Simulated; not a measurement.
# An interface of W on Si

This session takes Si and sets out to strain W to the base's plane, then build the interface, and read its line-up and energy.


Method: DFT PBE, scalar-relativistic, plane waves, PAW.

2 further runs of the same task are left out: 2 set aside as unsound or not needed.

### Step 1. Starting point

The structure is cubic, space group Fd-3m (No. 227). The conventional cell has a = 5.470 Å, b = 5.470 Å, c = 5.470 Å, α = 90.00°, β = 90.00°, γ = 90.00°. Si (site symmetry -43m) has 4 Si at 2.37 Å as nearest neighbours.

Coordinates:

```cif
data_structure
_symmetry_space_group_name_H-M 'P 1'
_symmetry_Int_Tables_number 1
_cell_length_a 3.8677
_cell_length_b 3.8677
_cell_length_c 3.8677
_cell_angle_alpha 60.000
_cell_angle_beta 60.000
_cell_angle_gamma 60.000
_cell_volume 40.91
loop_
_atom_site_label
_atom_site_type_symbol
_atom_site_fract_x
_atom_site_fract_y
_atom_site_fract_z
_atom_site_occupancy
Si1 Si 0.50000 0.50000 0.50000 1
Si2 Si 0.75000 0.75000 0.75000 1
```

This cell was relaxed beforehand with the same method: volume 20.46 Å³/atom, gap on the mesh 0.62 eV.

### Step 2. The film's bulk: W

Relaxed beforehand at this level: -10384.8179 eV/atom, gap on the mesh none (metal).

```
W
1.0
    -1.59178    1.59178    1.59178
     1.59178   -1.59178    1.59178
     1.59178    1.59178   -1.59178
W
1
Direct
  0.00000 0.00000 0.00000
```


### Step 3. W strained to the base's plane

The (111) plane of W is fitted to the (111) plane of Si, a strain of -0.8 % along x and -0.8 % along y; the third vector and the atoms relax.

Input file input.yaml:

```yaml
crystal:
  lattice:
    - [7.7354121493, 0.0, 0.0]
    - [-3.8677060746, 6.69906343, 0.0]
    - [-2.5784707164, 0.0, 0.9279578653]
  atoms:
    - { symbol: W, position: [0.3333333333, 0.6666666667, 0.0] }
    - { symbol: W, position: [0.0, 0.0, 0.0] }
    - { symbol: W, position: [0.6666666667, 0.3333333333, 0.0] }
basis:
  ecutwfc: 420
kpoints:
  mp_grid: { grid: [6, 6, 36] }
hamiltonian:
  xc: pbe
scf:
  occupations: { method: gaussian, width: 0.1 }
output:
  forces: true
  stress: true
  eigenvalues: true
relax:
  adjacent_minimum: "off"
  f_tol: 0.01
  max_steps: 50
  cell: { fix: [a, b, gamma], stress_tol: 0.1 }
```

Launch:

```bash
$ dft run input.yaml --threads 4 --pin off --max-ram 10240MiB --backend cpu --events-out ev --progress --plain --runs-dir out
```

Log:

```text
Warning: RAYON_NUM_THREADS=4 ignored (pool sized by the plan → 4); use --threads N
basis.fft_grid_basis auto: the FFT boxes are laid along the combinations [[1, 0, 3], [1, 1, 1], [0, 0, 1]] of the cell's own vectors, 2.784, 6.885 and 2.740 Å long. The dense box has 25×48×20 points. Along the cell's own vectors, as sized, it would have 54×54×20, 2.43 times as many. Of the 12 symmetry operations that the crystal satisfies within crystal.symmetry.tolerance (time reversal apart; of a slab, those that keep its plane) the dense box along the cell's own vectors carries 12, and the one as laid loses 10 of those. basis.fft_grid_basis: typed keeps the cell's own vectors: state it where this run's energies or levels are differenced outside the engine with another run's, or held beside a run that keeps those vectors.
Engine: dft, x86_64-unknown-linux-gnu
Pseudopotentials: kind: paw
Pseudopotential: W, paw, valence charge 14, recommended cutoff 420 eV (normal), W.paw
Functional definition: PBE
  parameter kappa = 0.804
  parameter beta = 0.06672455060314922
  exchange = pbe_x(kappa = kappa, mu = beta*pi^2/3)
  correlation = pbe_c(beta = beta)
Crystal: 3 atoms, lattice volume = 48.087 Å³
Basis set: ecut = 420 eV, 949 PW (Γ), FFT grids on a1+3a3, a1+a2+a3, a3, exchange–correlation on 50×96×40 points (8 copies of the dense FFT grid, shifted against one another)
Bands: 26, of which v1, the nominal top of the filled ones, is band 21 counted from 1 (20 counted from 0)
Symmetry: 12 space group operations
Space group: R-3m (ITA 166), of the structure as read, at distance tolerance 3.6e-5 Å
k-points: 383 of 1296
Non-local potential: W, projectors of the file, l = 0: 3, l = 1: 2, l = 2: 2, l = 3: 1
PAW form: soft (Blöchl's): semilocal exchange-correlation on the pseudo side does not see the compensation charge
PAW one-centre angular grid: W, 590 points (default); XC on 64 Gauss nodes
Initial density: superposition of atomic densities (neutral atoms: chi_scale 0, normalization atom), corrected by the library's trained network
Initial wavefunctions: pseudopotential atomic-orbital guess
Functional: x = pbe(κ = 0.804, μ = 0.2195149727645171), c = pbe(β = 0.06672455060314922)
SCF iter   1: F=—  HF=-31154.459547 eV  |F-HF|=—  |Δ(HF+E_count)|=         —  Δρ=1.88e-3  dr2=7.04e-4  ethr=1.77e-3  ⟨swp⟩=4.9  Hψ=40457  notcnv=0
preconditioner: auto → Kerker (q_TF=auto, 2.667 Å⁻¹)  [metal: Δε(μ)=0.017 eV  Ē_g=5.424 eV  σ=0.100 eV  W_gap=0.10  n_scr=12 (ndim 8)  ℏωp=22.7 eV  f_vac=0.000  D(μ)=1.79/eV (n_scr^D=12)]
SCF iter   2: F=—  HF=-31154.459783 eV  |F-HF|=—  |Δ(HF+E_count)|=   2.36e-4  Δρ=1.07e-3  dr2=2.34e-4  ethr=1.68e-6  ⟨swp⟩=2.2  Hψ=20703  notcnv=0
SCF iter   3: F=—  HF=-31154.459844 eV  |F-HF|=—  |Δ(HF+E_count)|=   6.09e-5  Δρ=1.11e-4  dr2=2.24e-6  ethr=5.57e-7  ⟨swp⟩=2.0  Hψ=16357  notcnv=0
SCF iter   4: F=—  HF=-31154.459828 eV  |F-HF|=—  |Δ(HF+E_count)|=   1.56e-5  Δρ=2.60e-5  dr2=1.69e-7  ethr=5.32e-9  ⟨swp⟩=2.8  Hψ=17925  notcnv=0
iter 5 did not close the SCF: its close was put off for the readings that it lacked (scf_convergence_deferred on its scf_iter line)
SCF iter   5: F=-31154.459828 eV  HF=-31154.459828 eV  |F-HF|=1.02e-10  |Δ(HF+E_count)|=   3.28e-8  Δρ=3.82e-6  dr2=3.97e-9  ethr=4.02e-10  ⟨swp⟩=1.6  Hψ=12233  notcnv=0
SCF iter   6: F=-31154.459828 eV  HF=-31154.459828 eV  |F-HF|=0.00e0  |Δ(HF+E_count)|=  3.49e-10  Δρ=3.62e-7  dr2=2.60e-11  ethr=9.46e-12  ⟨swp⟩=3.4  Hψ=30825  notcnv=0
SCF 1 converged in 6 iterations: F = -31154.459828 eV  dr2 = 2.60e-11
relax step   1: F+E_penalty+E_count = -31154.45982848 eV  Δ(F+E_penalty+E_count) = +0.000e0 eV  max|allowed force component| = 2.083e-26 eV/Å  Δτ_max = 0.0000 Å  P = +2.077 GPa  Ω = 48.087 Å³  fix = [a, b, gamma]  reactions: a +3.087, b +4.631 GPa; gamma -0.891 GPa/rad  (6 SCF iters, dr2 threshold 1.00e-7 eV, accepted)
Crystal: 3 atoms, lattice volume = 47.655 Å³
Basis set: ecut = 420 eV, 933 PW (Γ), FFT grids on a1+3a3, a1+a2+a3, a3, exchange–correlation on 50×96×40 points (8 copies of the dense FFT grid, shifted against one another)
Initial density: handed on by an earlier stage of this run
Initial wavefunctions: those handed on with the density
iter 1 solved again at ethr=1.30e-6 eV; its pass at ethr=3.10e-3 eV (dr2=5.46e-4 eV) is discarded
SCF iter   1: F=—  HF=-31154.458676 eV  |F-HF|=—  |Δ(HF+E_count)|=         —  Δρ=1.48e-3  dr2=6.84e-4  ethr=1.30e-6  ⟨swp⟩=2.6  Hψ=55969  notcnv=0
preconditioner: auto → Kerker (q_TF=auto, 2.671 Å⁻¹)  [metal: Δε(μ)=0.008 eV  Ē_g=5.477 eV  σ=0.100 eV  W_gap=0.04  n_scr=12 (ndim 8)  ℏωp=22.8 eV  f_vac=0.000  D(μ)=1.63/eV (n_scr^D=12)]
SCF iter   2: F=—  HF=-31154.458548 eV  |F-HF|=—  |Δ(HF+E_count)|=   1.28e-4  Δρ=8.62e-4  dr2=2.42e-4  ethr=1.30e-6  ⟨swp⟩=1.0  Hψ=9962  notcnv=0
SCF iter   3: F=—  HF=-31154.458468 eV  |F-HF|=—  |Δ(HF+E_count)|=   7.97e-5  Δρ=7.25e-5  dr2=1.17e-6  ethr=5.77e-7  ⟨swp⟩=2.3  Hψ=13646  notcnv=0
SCF iter   4: F=-31154.458468 eV  HF=-31154.458468 eV  |F-HF|=5.98e-9  |Δ(HF+E_count)|=   1.51e-7  Δρ=9.81e-6  dr2=1.47e-8  ethr=7.14e-10  ⟨swp⟩=6.0  Hψ=40171  notcnv=0
SCF 2 converged in 4 iterations: F = -31154.458468 eV  dr2 = 1.47e-8
relax step   2: F+E_penalty+E_count = -31154.45846809 eV  Δ(F+E_penalty+E_count) = +1.360e-3 eV  max|allowed force component| = 4.422e-27 eV/Å  Δτ_max = 0.0000 Å  P = +4.878 GPa  Ω = 47.655 Å³  energy of the carried Pulay correction = +2.026e-4 eV  fix = [a, b, gamma]  (4 SCF iters, dr2 threshold 3.00e-7 eV, rejected (line search))
Crystal: 3 atoms, lattice volume = 47.935 Å³
Basis set: ecut = 420 eV, 941 PW (Γ), FFT grids on a1+3a3, a1+a2+a3, a3, exchange–correlation on 50×96×40 points (8 copies of the dense FFT grid, shifted against one another)
iter 1 solved again at ethr=4.81e-7 eV; its pass at ethr=3.10e-3 eV (dr2=2.02e-4 eV) is discarded
SCF iter   1: F=—  HF=-31154.460731 eV  |F-HF|=—  |Δ(HF+E_count)|=         —  Δρ=9.52e-4  dr2=2.87e-4  ethr=4.81e-7  ⟨swp⟩=2.7  Hψ=54647  notcnv=0
preconditioner: auto → Kerker (q_TF=auto, 2.669 Å⁻¹)  [metal: Δε(μ)=0.007 eV  Ē_g=5.445 eV  σ=0.100 eV  W_gap=0.04  n_scr=12 (ndim 8)  ℏωp=22.8 eV  f_vac=0.000  D(μ)=1.74/eV (n_scr^D=12)]
SCF iter   2: F=—  HF=-31154.460678 eV  |F-HF|=—  |Δ(HF+E_count)|=   5.31e-5  Δρ=5.51e-4  dr2=9.96e-5  ethr=4.81e-7  ⟨swp⟩=1.0  Hψ=9973  notcnv=0
SCF iter   3: F=—  HF=-31154.460640 eV  |F-HF|=—  |Δ(HF+E_count)|=   3.76e-5  Δρ=4.71e-5  dr2=5.72e-7  ethr=2.37e-7  ⟨swp⟩=2.3  Hψ=13591  notcnv=0
SCF iter   4: F=—  HF=-31154.460640 eV  |F-HF|=—  |Δ(HF+E_count)|=   1.30e-7  Δρ=7.55e-6  dr2=8.26e-9  ethr=1.36e-9  ⟨swp⟩=2.3  Hψ=17049  notcnv=0
SCF iter   5: F=—  HF=-31154.460640 eV  |F-HF|=—  |Δ(HF+E_count)|=   2.66e-9  Δρ=7.92e-7  dr2=1.27e-10  ethr=1.97e-11  ⟨swp⟩=2.3  Hψ=15845  notcnv=0
SCF iter   6: F=-31154.460640 eV  HF=-31154.460640 eV  |F-HF|=0.00e0  |Δ(HF+E_count)|=  8.00e-11  Δρ=1.08e-7  dr2=2.20e-12  ethr=1.00e-12  ⟨swp⟩=4.1  Hψ=30787  notcnv=0
the search or the solves at the SCF's close seem to have found levels that the self-consistency loop had missed (the run counts 2). By its estimate they hold under 1e-12 electrons; where the run keeps them, the occupations were computed again with them
SCF 3 converged in 6 iterations: F = -31154.460640 eV  dr2 = 2.20e-12
relax step   3: F+E_penalty+E_count = -31154.46063983 eV  Δ(F+E_penalty+E_count) = -8.114e-4 eV  max|allowed force component| = 5.216e-28 eV/Å  Δτ_max = 0.0000 Å  P = +3.046 GPa  Ω = 47.935 Å³  energy of the carried Pulay correction = +7.115e-5 eV  fix = [a, b, gamma]  reactions: a +3.680, b +5.520 GPa; gamma -1.062 GPa/rad  (6 SCF iters, accepted)
Initial wavefunctions: pseudopotential atomic-orbital guess (no wavefunctions were taken with the density)
iter 1 solved again at ethr=7.05e-9 eV; its pass at ethr=3.10e-3 eV (dr2=2.96e-6 eV) is discarded
SCF iter   1: F=—  HF=-31154.460580 eV  |F-HF|=—  |Δ(HF+E_count)|=         —  Δρ=1.06e-5  dr2=7.44e-9  ethr=7.05e-9  ⟨swp⟩=4.0  Hψ=70301  notcnv=0
preconditioner: auto → Kerker (q_TF=auto, 2.669 Å⁻¹)  [metal: Δε(μ)=0.032 eV  Ē_g=5.445 eV  σ=0.100 eV  W_gap=0.18  n_scr=12 (ndim 8)  ℏωp=22.8 eV  f_vac=0.000  D(μ)=1.74/eV (n_scr^D=12)]
SCF iter   2: F=—  HF=-31154.460572 eV  |F-HF|=—  |Δ(HF+E_count)|=   7.95e-6  Δρ=5.60e-6  dr2=2.03e-9  ethr=1.77e-11  ⟨swp⟩=2.3  Hψ=16646  notcnv=0
SCF iter   3: F=-31154.460572 eV  HF=-31154.460572 eV  |F-HF|=3.64e-12  |Δ(HF+E_count)|=  9.82e-10  Δρ=3.54e-7  dr2=1.18e-11  ethr=1.00e-12  ⟨swp⟩=4.2  Hψ=43823  notcnv=0
SCF 4 converged in 3 iterations: F = -31154.460572 eV  dr2 = 1.18e-11
relax step   4: F+E_penalty+E_count = -31154.46057242 eV  Δ(F+E_penalty+E_count) = +6.741e-5 eV  max|allowed force component| = 2.821e-27 eV/Å  Δτ_max = 0.0000 Å  P = +3.046 GPa  Ω = 47.935 Å³  fix = [a, b, gamma]  reactions: a +3.680, b +5.521 GPa; gamma -1.062 GPa/rad  stress off target by 6.15e-2 GPa on what of the cell is left free  SCF on the basis re-selected at this cell (its energy is not comparable with the rows above)  (3 SCF iters)
basis re-selected at this cell: Δ(F+E_penalty+E_count) = +6.741e-5 eV, ΔP = +0.000 GPa vs the last step (what re-selecting the basis moved, of the pressure what is left beyond the Pulay correction that the steps carried, after the strain that the cell walked since its last selection, with what the two solves' SCF thresholds leave and, on support functions, any second-order correction that the steps lacked; it is no measure of the basis error at this ecutwfc). This SCF's stress stands 6.15e-2 GPa from its target on what of the cell is left free (relax.cell.stress_tol is 1.00e-1 GPa) and its largest allowed force component is 2.82e-27 eV/Å (relax.f_tol is 1.00e-2 eV/Å): within both
SCF converged after 3 iterations
Free energy (F): -31154.460572 eV
Harris-Foulkes:  -31154.460572 eV  (|F-HF|=3.64e-12)
Internal energy: -31154.451894 eV  (E = F + TS)
E sigma→0 (E₀):  -31154.456233 eV
Entropy (-TS):   -0.008679 eV (-2.893 meV/atom)
Fermi energy:    22.426306 eV
--- Per-component energies (eV) ---
  E_band       = -252.363026
  E_kinetic    = 1350.010524
  E_local      = -1812.485961  (includes V_loc(G=0)·N_el)
  E_nonlocal   = 0.931504
  E_hartree    = 650.266811
  E_xc         = -801.014402
  E_vxc        = -716.623197  (∫ρ·V_xc dr)
  E_paw        = -25687.293729  (= ΣΔE_a)
  E_vpaw       = -374.729404  (= ΣTr[D̂ρ^β])
  E_aug_tail   = -0.000177  (compensation charges beyond the density's cutoff)
  E_ewald      = -4854.866463
  E_smearing   = -0.008679  (= −TS)
  E_closure    = -0.000000  (closes the sum)
  Σ components = -31154.460572   (vs F -31154.460572, Δ=0.00e0)
--- Forces (eV/Å), atoms counted from 1 ---
  atom   1  W      0.00000000     0.00000000     0.00000000
  atom   2  W      0.00000000     0.00000000     0.00000000
  atom   3  W      0.00000000    -0.00000000     0.00000000
  max |Σ_I F_I| component: 4.23e-27 eV/Å
--- Stress (GPa, compression-positive) ---
        4.600489      -0.000000       0.000001
        0.000000       4.600487       0.000000
        0.000001       0.000000      -0.061518
  P = ⅓ Tr σ = 3.0465 GPa (30.465 kbar)
--- Band table (eV; the first three rows and the last of 383) ---
  k-point 0: bands = ["-51.6961", "-51.5951", "-51.5951", "-16.2765", "-16.2765", "-15.6318", "-15.6318", "-15.3315", "-15.3199", "-15.3199", "-15.2952", "-15.2952", "12.8343", "16.0712", "16.0712", "19.4004", "19.4004", "20.9919", "20.9919", "21.1022", "21.1022", "21.3711", "24.3417", "24.3417", "24.6587", "24.6587"]
  k-point 1: bands = ["-51.6907", "-51.5917", "-51.5917", "-16.2718", "-16.2718", "-15.6498", "-15.6498", "-15.3934", "-15.3497", "-15.3497", "-15.3027", "-15.3027", "13.0511", "16.2730", "16.2730", "19.4965", "19.4965", "20.7268", "20.7268", "20.9970", "20.9970", "21.6134", "23.9957", "23.9957", "24.5788", "24.5788"]
  k-point 2: bands = ["-51.6754", "-51.5825", "-51.5825", "-16.2658", "-16.2658", "-15.7082", "-15.7082", "-15.5608", "-15.4129", "-15.4129", "-15.3259", "-15.3259", "13.6681", "16.7950", "16.7950", "19.5555", "19.5555", "20.3786", "20.3786", "20.6802", "20.6802", "22.3410", "23.4768", "23.4768", "24.4611", "24.4611"]
  k-point 382: bands = ["-51.5817", "-51.5777", "-51.5600", "-16.4770", "-16.4006", "-16.2962", "-15.9702", "-15.6798", "-15.6783", "-15.4607", "-15.3411", "-15.3122", "16.2378", "16.3990", "17.8407", "19.0147", "19.2001", "19.3196", "20.3193", "21.3097", "22.0380", "24.3430", "24.6032", "24.8016", "25.5602", "25.6032"]
--- Relaxed structure (3 steps of the walk, 2 accepted, 1 SCFs on fresh bases) ---
  F+E_penalty+E_count = -31154.46057242 eV   max|allowed force component| = 2.821e-27 eV/Å   (the final SCF, on the basis selected at the relaxed cell)
  cell:  # Å, volume = 47.9346 Å³
    - [7.7354121493, -2.886744777069887e-11, -3.7233481344061763e-8]
    - [-3.867706074625, 6.699063430014434, 1.8616741303394477e-8]
    - [-2.578470720866614, 9.622570343268959e-12, 0.9250217540484419]
  atoms:
    - { symbol: W, position: [0.3333333333333333, 0.6666666666666665, 1.0501856740022186e-24] }
    - { symbol: W, position: [-1.4661504793106565e-41, 5.8033824297399726e-58, -4.398451437988832e-41] }
    - { symbol: W, position: [0.6666666666666667, 0.33333333333333326, 0.0] }
```

Run time: 25 s. Hardware: 4 threads of Intel Xeon Platinum 8259CL at 2.50GHz (Skylake/Cascade Lake), shared host; peak memory 0.73 GiB.

Step by step:

| step | E - E(step 1) (eV/cell) | largest force component (eV/Å) | pressure (GPa) | volume (Å³) |
| --- | --- | --- | --- | --- |
| 1 | 0.0000 | 0.0000 | 2.08 | 48.09 |
| 2 | 0.0014 | 0.0000 | 4.88 | 47.65 |
| 3 | -0.0008 | 0.0000 | 3.05 | 47.93 |
| 4 | -0.0007 | 0.0000 | 3.05 | 47.93 |

Step 1 is the start. Step 4 repeats the geometry before it on a plane-wave basis chosen anew for that cell, so its energy need not be comparable with the rows above. Step 2 was tried and not accepted.

|  | before | after | change |
| --- | --- | --- | --- |
| a (Å) | 7.735 | 7.735 | 0.0 % |
| b (Å) | 7.735 | 7.735 | 0.0 % |
| c (Å) | 2.740 | 2.739 | 0.0 % |
| α (°) | 61.94 | 61.92 | 0.0 % |
| β (°) | 160.21 | 160.26 | 0.0 % |
| volume (Å³/atom) | 16.03 | 15.98 | -0.3 % |
| shortest distance (Å) | 2.740 | 2.739 | 0.0 % |
| space group (0.01 Å) | R-3m | R-3m | same |

Forces and stress were held to the start's 12 operations: a distortion of lower symmetry was not tested.

The pressure that remains comes from the held plane.

### Step 4. Single point of the strained film

Input file input.yaml:

```yaml
crystal:
  lattice:
    - [7.7354121493, 0.0, -3.72e-08]
    - [-3.8677060746, 6.69906343, 1.86e-08]
    - [-2.5784707209, 0.0, 0.925021754]
  atoms:
    - { symbol: W, position: [0.3333333333, 0.6666666667, 0.0] }
    - { symbol: W, position: [0.0, 0.0, 0.0] }
    - { symbol: W, position: [0.6666666667, 0.3333333333, 0.0] }
basis:
  ecutwfc: 420
kpoints:
  mp_grid: { grid: [6, 6, 36] }
hamiltonian:
  xc: pbe
scf:
  occupations: { method: gaussian, width: 0.1 }
output:
  forces: true
  stress: true
  eigenvalues: true
```

Launch:

```bash
$ dft run input.yaml --threads 4 --pin off --max-ram 10240MiB --backend cpu --events-out ev --progress --plain --runs-dir out
```

Log (excerpt; [...] marks lines left out):

```text
[...]
SCF converged after 6 iterations
Free energy (F): -31154.460572 eV
[...]
E sigma→0 (E₀):  -31154.456233 eV
Entropy (-TS):   -0.008679 eV (-2.893 meV/atom)
Fermi energy:    22.426306 eV
[...]
--- Forces (eV/Å), atoms counted from 1 ---
  atom   1  W      0.00000000     0.00000000     0.00000000
  atom   2  W      0.00000000     0.00000000     0.00000000
  atom   3  W     -0.00000000     0.00000000    -0.00000000
[...]
--- Stress (GPa, compression-positive) ---
        4.600514      -0.000000       0.000002
       -0.000000       4.600515       0.000000
        0.000002       0.000000      -0.061563
  P = ⅓ Tr σ = 3.0465 GPa (30.465 kbar)
--- Band table (eV; the first three rows and the last of 383) ---
[... band rows left out ...]
[...]
```

Run time: 6.2 s. Hardware: 4 threads of Intel Xeon Platinum 8259CL at 2.50GHz (Skylake/Cascade Lake), shared host; peak memory 0.68 GiB.

### Step 5. Building the stack

21 atoms of W (111) lie on 24 atoms of Si (111), repeated as a superlattice. The planes that meet are Si and W at one interface, Si and W at the other. The film is shifted by (0, 0) of the plane's vectors.

The stack as built. Its planes from the bottom up:

```
plane  atoms per cell  height over the lowest (Å)
    1             Si4                        0.00
    2             Si4                        0.79
    3             Si4                        3.16
    4             Si4                        3.95
    5             Si4                        6.32
    6             Si4                        7.11
    7              W3                        9.90
    8              W3                       10.82
    9              W3                       11.75
   10              W3                       12.67
   11              W3                       13.60
   12              W3                       14.52
   13              W3                       15.45
```

(Part 1 of 3 ends here.)
